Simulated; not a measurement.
# CdTeS4: from a guess to a relaxed structure

The task: take a trial cell of CdTeS4 to zero force and stress.

Computed with an electronic-structure code (DFT PBE, scalar-relativistic, plane waves, PAW, unless a step's input says otherwise).

## (1) The structure to begin with

It takes space group F-43m (No. 216, cubic). Conventional cell: a = 8.569 Å, b = 8.569 Å, c = 8.569 Å, α = 90.00°, β = 90.00°, γ = 90.00°. Cd (site symmetry -43m) has 12 S at 3.55 Å and 4 Te at 3.71 Å in its first shell of neighbours. Te (site symmetry -43m) is surrounded by 12 S at 3.55 Å and 4 Cd at 3.71 Å. 

Coordinates:

```cif
data_structure
_symmetry_space_group_name_H-M 'F-43m'
_symmetry_Int_Tables_number 216
_cell_length_a 8.5688
_cell_length_b 8.5688
_cell_length_c 8.5688
_cell_angle_alpha 90.000
_cell_angle_beta 90.000
_cell_angle_gamma 90.000
_cell_volume 629.15
loop_
_atom_site_label
_atom_site_type_symbol
_atom_site_symmetry_multiplicity
_atom_site_Wyckoff_symbol
_atom_site_fract_x
_atom_site_fract_y
_atom_site_fract_z
_atom_site_occupancy
Cd1 Cd 4 a 0.00000 0.00000 0.00000 1
Te1 Te 4 c 0.25000 0.25000 0.25000 1
S1 S 16 e 0.87496 0.37496 0.12504 1
```

A structure generator made this guess: species swapped into a database cell of PrYFe4 (F-43m, No. 216), with Te on the Pr sites, Cd on the Y sites and S on the Fe sites. Its size is a rough estimate.

## (2) A first look at the guess

input.yaml

```yaml
crystal:
  lattice:
    - [0.0, 4.28438729, 4.28438729]
    - [4.28438729, 0.0, 4.28438729]
    - [4.28438729, 4.28438729, 0.0]
  atoms:
    - { symbol: Cd, position: [0.0, 0.0, 0.0] }
    - { symbol: Te, position: [0.75, 0.75, 0.75] }
    - { symbol: S, position: [0.87510997, 0.37496334, 0.37496334] }
    - { symbol: S, position: [0.37496334, 0.37496334, 0.37496334] }
    - { symbol: S, position: [0.37496334, 0.87510997, 0.37496334] }
    - { symbol: S, position: [0.37496334, 0.37496334, 0.87510997] }
basis:
  ecutwfc: 420
kpoints:
  mp_grid: { grid: [4, 4, 4] }
hamiltonian:
  xc: pbe
scf:
  occupations: { method: gaussian, width: 0.1 }
  lower_state_search: "off"
output:
  forces: true
  stress: true
  eigenvalues: true
```

The run is started by

```
$ dft run input.yaml --threads 1 --pin off --max-ram 2560MiB --backend cpu --events-out ev --progress --plain --runs-dir out
```

Log, shortened:

```text
[...]
SCF converged after 7 iterations
Free energy (F): -18836.029439 eV
[...]
E sigma→0 (E₀):  -18835.997477 eV
Entropy (-TS):   -0.063922 eV (-10.654 meV/atom)
Fermi energy:    5.902127 eV
[...]
--- Forces (eV/Å), atoms counted from 1 ---
  atom   1  Cd    -0.00000000     0.00000000     0.00000000
  atom   2  Te    -0.00000000     0.00000000     0.00000000
  atom   3  S     -0.02173854     0.02173854     0.02173854
  atom   4  S     -0.02173854    -0.02173854    -0.02173854
  atom   5  S      0.02173854    -0.02173854     0.02173854
  atom   6  S      0.02173854     0.02173854    -0.02173854
[...]
--- Stress (GPa, compression-positive) ---
       -8.807747       0.000000       0.000000
        0.000000      -8.807747      -0.000000
       -0.000000      -0.000000      -8.807747
  P = ⅓ Tr σ = -8.8077 GPa (-88.077 kbar)
--- Band table (eV; the first three rows and the last of 8) ---
[...]
```

Run time: 8.3 s. Hardware: 1 thread of Intel Xeon at 2.50GHz (Skylake/Cascade Lake), shared host; peak memory 0.41 GiB.

Read-out: pressure -8.8 GPa, largest force 0.04 eV/Å, gap on this mesh none (metal). A guess like this is first relaxed loosely on the coarse mesh.

## (3) Rough relaxation on the coarse mesh

input.yaml: that of step 2 with these lines changed.

```diff
@@ -25 +25,6 @@
   eigenvalues: true
+relax:
+  adjacent_minimum: "off"
+  f_tol: 0.04
+  max_steps: 70
+  cell: { stress_tol: 0.4 }
```

The run is started by

```
$ dft run input.yaml --threads 1 --pin off --max-ram 2560MiB --backend cpu --events-out ev --progress --plain --runs-dir out
```

Log:

```text
Warning: RAYON_NUM_THREADS=1 ignored (pool sized by the plan → 1); use --threads N
Engine: dft, x86_64-unknown-linux-gnu
Pseudopotentials: kind: paw
Pseudopotential: Cd, paw, valence charge 20, recommended cutoff 420 eV (normal), Cd.paw
Pseudopotential: Te, paw, valence charge 16, recommended cutoff 420 eV (normal), Te.paw
Pseudopotential: S, paw, valence charge 6, recommended cutoff 420 eV (normal), S.paw
Functional definition: PBE
  parameter kappa = 0.804
  parameter beta = 0.06672455060314922
  exchange = pbe_x(kappa = kappa, mu = beta*pi^2/3)
  correlation = pbe_c(beta = beta)
Crystal: 6 atoms, lattice volume = 157.288 Å³
Basis set: ecut = 420 eV, 3119 PW (Γ), exchange–correlation on 90×90×90 points (8 copies of the dense FFT grid, shifted against one another)
Bands: 36, of which v1, the nominal top of the filled ones, is band 30 counted from 1 (29 counted from 0)
Symmetry: 24 space group operations
Space group: F-43m (ITA 216), of the structure as read, at distance tolerance 5.4e-5 Å
k-points: 8 of 64 (time reversal used)
Non-local potential: Cd, projectors of the file, l = 0: 3, l = 1: 2, l = 2: 2, l = 3: 1
Non-local potential: Te, projectors of the file, l = 0: 2, l = 1: 2, l = 2: 2, l = 3: 2
Non-local potential: S, projectors of the file, l = 0: 2, l = 1: 2, l = 2: 2
PAW form: soft (Blöchl's): semilocal exchange-correlation on the pseudo side does not see the compensation charge
PAW one-centre angular grid: Cd, 590 points (default); XC on 64 Gauss nodes
PAW one-centre angular grid: Te, 590 points (default); XC on 64 Gauss nodes
PAW one-centre angular grid: S, 110 points (default); XC on 64 Gauss nodes
Initial density: superposition of atomic densities (neutral atoms: chi_scale 0, normalization atom), corrected by the library's trained network
Initial wavefunctions: pseudopotential atomic-orbital guess
Functional: x = pbe(κ = 0.804, μ = 0.2195149727645171), c = pbe(β = 0.06672455060314922)
SCF iter   1: F=—  HF=-18836.050826 eV  |F-HF|=—  |Δ(HF+E_count)|=         —  Δρ=4.89e-3  dr2=1.30e-1  ethr=1.77e-3  ⟨swp⟩=7.8  Hψ=1166  notcnv=0
preconditioner: auto → Kerker (q_TF=auto, 2.323 Å⁻¹)  [metal: Δε(μ)=0.065 eV  Ē_g=7.066 eV  σ=0.100 eV  W_gap=0.34  n_scr=26 (ndim 8)  ℏωp=19.2 eV  f_vac=0.000  D(μ)=11.62/eV (n_scr^D=136)]
SCF iter   2: F=—  HF=-18836.038790 eV  |F-HF|=—  |Δ(HF+E_count)|=   1.20e-2  Δρ=2.87e-3  dr2=4.87e-2  ethr=2.17e-4  ⟨swp⟩=1.0  Hψ=352  notcnv=0
SCF iter   3: F=—  HF=-18836.029728 eV  |F-HF|=—  |Δ(HF+E_count)|=   9.06e-3  Δρ=6.17e-4  dr2=1.94e-3  ethr=8.12e-5  ⟨swp⟩=2.0  Hψ=307  notcnv=0
SCF iter   4: F=—  HF=-18836.029366 eV  |F-HF|=—  |Δ(HF+E_count)|=   3.62e-4  Δρ=2.57e-4  dr2=6.24e-5  ethr=3.24e-6  ⟨swp⟩=2.0  Hψ=411  notcnv=0  defer=1
SCF iter   5: F=—  HF=-18836.029435 eV  |F-HF|=—  |Δ(HF+E_count)|=   6.92e-5  Δρ=6.31e-5  dr2=3.60e-6  ethr=1.04e-7  ⟨swp⟩=2.0  Hψ=523  notcnv=0  defer=1
SCF iter   6: F=—  HF=-18836.029438 eV  |F-HF|=—  |Δ(HF+E_count)|=   2.96e-6  Δρ=1.84e-5  dr2=6.26e-7  ethr=6.00e-9  ⟨swp⟩=2.0  Hψ=515  notcnv=0  defer=1
SCF iter   7: F=-18836.029439 eV  HF=-18836.029439 eV  |F-HF|=4.69e-10  |Δ(HF+E_count)|=   3.89e-7  Δρ=3.93e-6  dr2=3.13e-8  ethr=1.67e-10  ⟨swp⟩=5.4  Hψ=1282  notcnv=0
SCF 1 converged in 7 iterations: F = -18836.029439 eV  dr2 = 3.13e-8
relax step   1: F+E_penalty+E_count = -18836.02943851 eV  Δ(F+E_penalty+E_count) = +0.000e0 eV  max|allowed force component| = 2.174e-2 eV/Å  Δτ_max = 0.0000 Å  P = -8.808 GPa  Ω = 157.288 Å³  (7 SCF iters, dr2 threshold 1.00e-7 eV, accepted)
Crystal: 6 atoms, lattice volume = 135.388 Å³
Basis set: ecut = 420 eV, 2685 PW (Γ), exchange–correlation on 90×90×90 points (8 copies of the dense FFT grid, shifted against one another)
Initial density: handed on by an earlier stage of this run
Initial wavefunctions: those handed on with the density
iter 1 solved again at ethr=1.37e-4 eV; its pass at ethr=3.10e-3 eV (dr2=8.19e-2 eV) is discarded
SCF iter   1: F=—  HF=-18837.082277 eV  |F-HF|=—  |Δ(HF+E_count)|=         —  Δρ=4.54e-3  dr2=7.82e-2  ethr=1.37e-4  ⟨swp⟩=2.0  Hψ=1473  notcnv=0
preconditioner: auto → Kerker (q_TF=auto, 2.382 Å⁻¹)  [metal: Δε(μ)=0.068 eV  Ē_g=7.714 eV  σ=0.100 eV  W_gap=0.37  n_scr=26 (ndim 8)  ℏωp=20.7 eV  f_vac=0.000  D(μ)=10.16/eV (n_scr^D=112)]
SCF iter   2: F=—  HF=-18837.068140 eV  |F-HF|=—  |Δ(HF+E_count)|=   1.41e-2  Δρ=2.66e-3  dr2=3.03e-2  ethr=1.30e-4  ⟨swp⟩=1.1  Hψ=289  notcnv=0
SCF iter   3: F=—  HF=-18837.059805 eV  |F-HF|=—  |Δ(HF+E_count)|=   8.34e-3  Δρ=6.54e-4  dr2=1.67e-3  ethr=5.05e-5  ⟨swp⟩=2.5  Hψ=383  notcnv=0
SCF iter   4: F=—  HF=-18837.059438 eV  |F-HF|=—  |Δ(HF+E_count)|=   3.66e-4  Δρ=2.88e-4  dr2=1.21e-4  ethr=2.79e-6  ⟨swp⟩=2.0  Hψ=419  notcnv=0
SCF iter   5: F=—  HF=-18837.059468 eV  |F-HF|=—  |Δ(HF+E_count)|=   2.93e-5  Δρ=7.44e-5  dr2=8.01e-6  ethr=2.01e-7  ⟨swp⟩=2.0  Hψ=491  notcnv=0
SCF iter   6: F=-18837.059467 eV  HF=-18837.059467 eV  |F-HF|=1.21e-8  |Δ(HF+E_count)|=   3.71e-7  Δρ=1.24e-5  dr2=2.20e-7  ethr=1.00e-9  ⟨swp⟩=6.2  Hψ=1414  notcnv=0
SCF 2 converged in 6 iterations: F = -18837.059467 eV  dr2 = 2.20e-7
relax step   2: F+E_penalty+E_count = -18837.05946726 eV  Δ(F+E_penalty+E_count) = -1.030e0 eV  max|allowed force component| = 4.721e-2 eV/Å  Δτ_max = 0.0036 Å  P = -5.587 GPa  Ω = 135.388 Å³  energy of the carried Pulay correction = +2.472e-3 eV  (6 SCF iters, dr2 threshold 6.00e-7 eV, accepted)
Crystal: 6 atoms, lattice volume = 115.620 Å³
Basis set: ecut = 420 eV, 2229 PW (Γ), exchange–correlation on 90×90×90 points (8 copies of the dense FFT grid, shifted against one another)
iter 1 solved again at ethr=1.47e-4 eV; its pass at ethr=3.10e-3 eV (dr2=8.84e-2 eV) is discarded
SCF iter   1: F=—  HF=-18837.374540 eV  |F-HF|=—  |Δ(HF+E_count)|=         —  Δρ=5.43e-3  dr2=8.55e-2  ethr=1.47e-4  ⟨swp⟩=1.8  Hψ=1470  notcnv=0
preconditioner: auto → Kerker (q_TF=auto, 2.446 Å⁻¹)  [metal: Δε(μ)=0.055 eV  Ē_g=8.362 eV  σ=0.100 eV  W_gap=0.30  n_scr=26 (ndim 8)  ℏωp=22.4 eV  f_vac=0.000  D(μ)=6.64/eV (n_scr^D=58)]
SCF iter   2: F=—  HF=-18837.358725 eV  |F-HF|=—  |Δ(HF+E_count)|=   1.58e-2  Δρ=3.25e-3  dr2=3.41e-2  ethr=1.43e-4  ⟨swp⟩=1.1  Hψ=289  notcnv=0
SCF iter   3: F=—  HF=-18837.348787 eV  |F-HF|=—  |Δ(HF+E_count)|=   9.94e-3  Δρ=8.24e-4  dr2=1.90e-3  ethr=5.69e-5  ⟨swp⟩=2.5  Hψ=420  notcnv=0
SCF iter   4: F=—  HF=-18837.348305 eV  |F-HF|=—  |Δ(HF+E_count)|=   4.82e-4  Δρ=3.50e-4  dr2=1.52e-4  ethr=3.17e-6  ⟨swp⟩=2.0  Hψ=409  notcnv=0
SCF iter   5: F=—  HF=-18837.348362 eV  |F-HF|=—  |Δ(HF+E_count)|=   5.71e-5  Δρ=6.19e-5  dr2=5.41e-6  ethr=2.53e-7  ⟨swp⟩=2.5  Hψ=466  notcnv=0
SCF iter   6: F=-18837.348361 eV  HF=-18837.348362 eV  |F-HF|=1.01e-7  |Δ(HF+E_count)|=   1.37e-7  Δρ=1.21e-5  dr2=2.00e-7  ethr=1.00e-9  ⟨swp⟩=8.5  Hψ=1302  notcnv=0
SCF 3 converged in 6 iterations: F = -18837.348361 eV  dr2 = 2.00e-7
relax step   3: F+E_penalty+E_count = -18837.34836147 eV  Δ(F+E_penalty+E_count) = -2.889e-1 eV  max|allowed force component| = 7.987e-2 eV/Å  Δτ_max = 0.0302 Å  P = +2.367 GPa  Ω = 115.620 Å³  energy of the carried Pulay correction = +5.046e-3 eV  (6 SCF iters, dr2 threshold 6.00e-7 eV, accepted)
[... 12 lines left out ...]
relax step   4: F+E_penalty+E_count = -18837.39401017 eV  Δ(F+E_penalty+E_count) = -4.565e-2 eV  max|allowed force component| = 9.869e-2 eV/Å  Δτ_max = 0.0269 Å  P = -0.173 GPa  Ω = 120.483 Å³  energy of the carried Pulay correction = +4.379e-3 eV  (6 SCF iters, dr2 threshold 6.00e-7 eV, accepted)
[... 12 lines left out ...]
relax step   5: F+E_penalty+E_count = -18837.50513145 eV  Δ(F+E_penalty+E_count) = -1.111e-1 eV  max|allowed force component| = 6.949e-2 eV/Å  Δτ_max = 0.1242 Å  P = +0.591 GPa  Ω = 122.255 Å³  energy of the carried Pulay correction = +4.142e-3 eV  (7 SCF iters, dr2 threshold 6.00e-7 eV, accepted)
[... 12 lines left out ...]
relax step   6: F+E_penalty+E_count = -18837.04998446 eV  Δ(F+E_penalty+E_count) = +4.551e-1 eV  max|allowed force component| = 1.350e0 eV/Å  Δτ_max = 0.1957 Å  P = +5.328 GPa  Ω = 127.691 Å³  energy of the carried Pulay correction = +3.432e-3 eV  (7 SCF iters, dr2 threshold 6.00e-7 eV, rejected (line search))
[... 13 lines left out ...]
relax step   7: F+E_penalty+E_count = -18837.51659818 eV  Δ(F+E_penalty+E_count) = -1.147e-2 eV  max|allowed force component| = 6.430e-2 eV/Å  Δτ_max = 0.0179 Å  P = +0.110 GPa  Ω = 124.153 Å³  energy of the carried Pulay correction = +3.891e-3 eV  (9 SCF iters, accepted)
[... 11 lines left out ...]
relax step   8: F+E_penalty+E_count = -18837.52478145 eV  Δ(F+E_penalty+E_count) = -8.183e-3 eV  max|allowed force component| = 1.290e-3 eV/Å  Δτ_max = 0.0316 Å  P = +0.125 GPa  Ω = 125.958 Å³  energy of the carried Pulay correction = +3.655e-3 eV  (6 SCF iters, dr2 threshold 2.58e-7 eV, accepted)
Basis set: ecut = 420 eV, 2445 PW (Γ), exchange–correlation on 80×80×80 points (8 copies of the dense FFT grid, shifted against one another)
Initial wavefunctions: pseudopotential atomic-orbital guess (no wavefunctions were taken with the density)
iter 1 solved again at ethr=2.03e-7 eV; its pass at ethr=3.10e-3 eV (dr2=1.22e-4 eV) is discarded
SCF iter   1: F=—  HF=-18837.521560 eV  |F-HF|=—  |Δ(HF+E_count)|=         —  Δρ=2.63e-4  dr2=1.30e-5  ethr=2.03e-7  ⟨swp⟩=3.4  Hψ=1978  notcnv=0
preconditioner: auto → Kerker (q_TF=auto, 2.411 Å⁻¹)  [metal: Δε(μ)=0.100 eV  Ē_g=8.234 eV  σ=0.100 eV  W_gap=0.46  n_scr=26 (ndim 8)  ℏωp=21.4 eV  f_vac=0.000  D(μ)=5.40/eV (n_scr^D=58)]
SCF iter   2: F=—  HF=-18837.521560 eV  |F-HF|=—  |Δ(HF+E_count)|=   3.52e-7  Δρ=1.26e-4  dr2=3.29e-6  ethr=2.17e-8  ⟨swp⟩=2.0  Hψ=453  notcnv=0
SCF iter   3: F=—  HF=-18837.521585 eV  |F-HF|=—  |Δ(HF+E_count)|=   2.46e-5  Δρ=3.34e-5  dr2=3.45e-7  ethr=5.48e-9  ⟨swp⟩=2.1  Hψ=409  notcnv=0
SCF iter   4: F=—  HF=-18837.521585 eV  |F-HF|=—  |Δ(HF+E_count)|=   2.25e-7  Δρ=3.15e-6  dr2=1.26e-8  ethr=5.75e-10  ⟨swp⟩=2.0  Hψ=396  notcnv=0
iter 5 did not close the SCF: its close was put off for the readings that it lacked (scf_convergence_deferred on its scf_iter line)
SCF iter   5: F=-18837.521585 eV  HF=-18837.521585 eV  |F-HF|=1.75e-10  |Δ(HF+E_count)|=   1.72e-9  Δρ=6.23e-7  dr2=5.60e-10  ethr=2.09e-11  ⟨swp⟩=2.4  Hψ=500  notcnv=0
SCF iter   6: F=-18837.521585 eV  HF=-18837.521585 eV  |F-HF|=2.18e-11  |Δ(HF+E_count)|=  2.91e-11  Δρ=2.02e-7  dr2=8.21e-11  ethr=1.00e-12  ⟨swp⟩=2.4  Hψ=1094  notcnv=0
SCF 9 converged in 6 iterations: F = -18837.521585 eV  dr2 = 8.21e-11
relax step   9: F+E_penalty+E_count = -18837.52158485 eV  Δ(F+E_penalty+E_count) = +3.197e-3 eV  max|allowed force component| = 1.359e-3 eV/Å  Δτ_max = 0.0000 Å  P = +0.115 GPa  Ω = 125.958 Å³  stress off target by 1.15e-1 GPa  SCF on the basis re-selected at this cell (its energy is not comparable with the rows above)  (6 SCF iters)
basis re-selected at this cell: Δ(F+E_penalty+E_count) = +3.197e-3 eV, ΔP = -0.010 GPa vs the last step (what re-selecting the basis moved, of the pressure what is left beyond the Pulay correction that the steps carried, after the strain that the cell walked since its last selection, with what the two solves' SCF thresholds leave and, on support functions, any second-order correction that the steps lacked; it is no measure of the basis error at this ecutwfc). The dense FFT grid was sized anew with the basis: this SCF ran on 40×40×40 points, the steps before it on 45×45×45, so part of this shift can come from that change (see relax.cell in the input reference). This SCF's stress stands 1.15e-1 GPa from its target on what of the cell is left free (relax.cell.stress_tol is 4.00e-1 GPa) and its largest allowed force component is 1.36e-3 eV/Å (relax.f_tol is 4.00e-2 eV/Å): within both
SCF converged after 6 iterations
Free energy (F): -18837.521585 eV
Harris-Foulkes:  -18837.521585 eV  (|F-HF|=2.18e-11)
Internal energy: -18837.494600 eV  (E = F + TS)
E sigma→0 (E₀):  -18837.508092 eV
Entropy (-TS):   -0.026985 eV (-4.498 meV/atom)
Fermi energy:    9.206399 eV
--- Per-component energies (eV) ---
  E_band       = -686.178619
  E_kinetic    = 1102.577099
  E_local      = -5324.296701  (includes V_loc(G=0)·N_el)
  E_nonlocal   = -159.703954
  E_hartree    = 2651.926361
  E_xc         = -683.591541
  E_vxc        = -667.846383  (∫ρ·V_xc dr)
  E_paw        = -11146.513669  (= ΣΔE_a)
  E_vpaw       = -940.761462  (= ΣTr[D̂ρ^β])
  E_aug_tail   = -0.000144  (compensation charges beyond the density's cutoff)
  E_ewald      = -5277.892050
  E_smearing   = -0.026985  (= −TS)
  E_closure    = -0.000000  (closes the sum)
  Σ components = -18837.521585   (vs F -18837.521585, Δ=0.00e0)
--- Forces (eV/Å), atoms counted from 1 ---
  atom   1  Cd    -0.00000000     0.00000000     0.00000000
  atom   2  Te    -0.00000000     0.00000000    -0.00000000
  atom   3  S     -0.00135928     0.00135928     0.00135928
  atom   4  S     -0.00135928    -0.00135928    -0.00135928
  atom   5  S      0.00135928    -0.00135928     0.00135928
  atom   6  S      0.00135928     0.00135928    -0.00135928
  max |Σ_I F_I| component: 1.28e-16 eV/Å
--- Stress (GPa, compression-positive) ---
        0.115114       0.000000       0.000000
        0.000000       0.115114      -0.000000
        0.000000       0.000000       0.115114
  P = ⅓ Tr σ = 0.1151 GPa (1.151 kbar)
--- Band table (eV; the first three rows and the last of 8) ---
  k-point 0: bands = ["-93.1993", "-54.2662", "-54.2662", "-54.2662", "-27.9588", "-27.9588", "-27.9553", "-27.9553", "-27.9553", "-7.2396", "-2.7918", "-2.7918", "-2.7918", "-1.6129", "0.8501", "0.8501", "0.8644", "0.8644", "0.8644", "2.1726", "3.7223", "3.7223", "3.7223", "5.3221", "5.3221", "7.4190", "7.4190", "7.4190", "7.9116", "9.9801", "9.9801", "9.9801", "10.8760", "10.8760", "10.8760", "14.9535"]
  k-point 1: bands = ["-93.1993", "-54.2662", "-54.2662", "-54.2662", "-27.9588", "-27.9588", "-27.9553", "-27.9553", "-27.9553", "-7.0915", "-3.4366", "-2.8259", "-2.8259", "-1.3812", "0.8229", "0.8229", "0.9164", "0.9215", "0.9215", "2.3515", "3.9096", "3.9096", "4.1197", "5.0727", "5.0727", "6.9356", "8.2793", "8.2793", "8.8534", "8.9929", "8.9929", "10.0039", "10.3285", "10.8600", "10.8600", "13.5588"]
  k-point 2: bands = ["-93.1993", "-54.2662", "-54.2662", "-54.2662", "-27.9588", "-27.9588", "-27.9553", "-27.9553", "-27.9553", "-6.9150", "-3.9457", "-2.8593", "-2.8593", "-1.3070", "0.8578", "0.8578", "0.9190", "0.9190", "0.9412", "2.4532", "3.8731", "3.8731", "4.9344", "5.4399", "5.4399", "6.6536", "7.7286", "7.7286", "8.6280", "9.2169", "9.2169", "10.0281", "10.1292", "10.9221", "10.9221", "14.0633"]
  k-point 7: bands = ["-93.1993", "-54.2662", "-54.2662", "-54.2662", "-27.9588", "-27.9588", "-27.9553", "-27.9553", "-27.9553", "-6.8093", "-3.8638", "-3.1459", "-3.0013", "-1.5479", "0.8565", "0.9017", "0.9098", "0.9510", "0.9526", "3.5294", "3.5648", "3.9870", "5.3099", "5.3392", "5.7988", "6.7546", "6.8416", "8.2407", "8.6509", "8.6924", "9.6759", "9.7006", "9.8669", "9.8915", "10.8804", "13.3679"]
--- Relaxed structure (8 steps of the walk, 7 accepted, 1 SCFs on fresh bases) ---
  F+E_penalty+E_count = -18837.52158485 eV   max|allowed force component| = 1.359e-3 eV/Å   (the final SCF, on the basis selected at the relaxed cell)
  cell:  # Å, volume = 125.9577 Å³
    - [-1.3267170889113232e-33, 3.9786115403564515, 3.9786115403564515]
    - [3.9786115403564515, -2.3957842425440205e-33, 3.9786115403564515]
    - [3.9786115403564515, 3.9786115403564515, -5.554915108527539e-33]
  atoms:
    - { symbol: Cd, position: [4.684976474962743e-18, 3.875188116181197e-18, 3.95954107022094e-18] }
    - { symbol: Te, position: [0.7500000000000001, 0.7500000000000001, 0.7500000000000001] }
    - { symbol: S, position: [0.9224873874035131, 0.35917087086549576, 0.3591708708654958] }
    - { symbol: S, position: [0.35917087086549576, 0.35917087086549576, 0.35917087086549576] }
    - { symbol: S, position: [0.35917087086549576, 0.9224873874035131, 0.3591708708654958] }
    - { symbol: S, position: [0.35917087086549576, 0.35917087086549576, 0.9224873874035131] }
```

Run time: 81 s. Hardware: 1 thread of Intel Xeon at 2.50GHz (Skylake/Cascade Lake), shared host; peak memory 0.43 GiB.

Relaxation path:

```
step  energy from step 1 (eV/cell)  largest force component (eV/Å)  pressure (GPa)  volume (Å³)
   1                        0.0000                          0.0217           -8.81       157.29
   2                       -1.0300                          0.0472           -5.59       135.39
   3                       -1.3189                          0.0799            2.37       115.62
   4                       -1.3646                          0.0987           -0.17       120.48
   5                       -1.4757                          0.0695            0.59       122.25
   6                       -1.0205                          1.3497            5.33       127.69
   7                       -1.4872                          0.0643            0.11       124.15
   8                       -1.4953                          0.0013            0.12       125.96
   9                       -1.4921                          0.0014            0.12       125.96
```

Step 1 is the start. Step 9 repeats the geometry before it on a plane-wave basis chosen anew for that cell, so its energy need not be comparable with the rows above. Step 6 was tried and not accepted.

Lengths and angles in the start's conventional setting:

|  | before | after | change |
| --- | --- | --- | --- |
| a (Å) | 8.569 | 7.957 | -7.1 % |
| b (Å) | 8.569 | 7.957 | -7.1 % |
| c (Å) | 8.569 | 7.957 | -7.1 % |
| volume (Å³/atom) | 26.21 | 20.99 | -19.9 % |
| shortest distance (Å) | 3.029 | 2.457 | -18.9 % |
| space group (0.01 Å) | F-43m | F-43m | same |

The run keeps the 24 symmetry operations of the start, so it could not have lowered the symmetry.

[end of part 1 of 2]
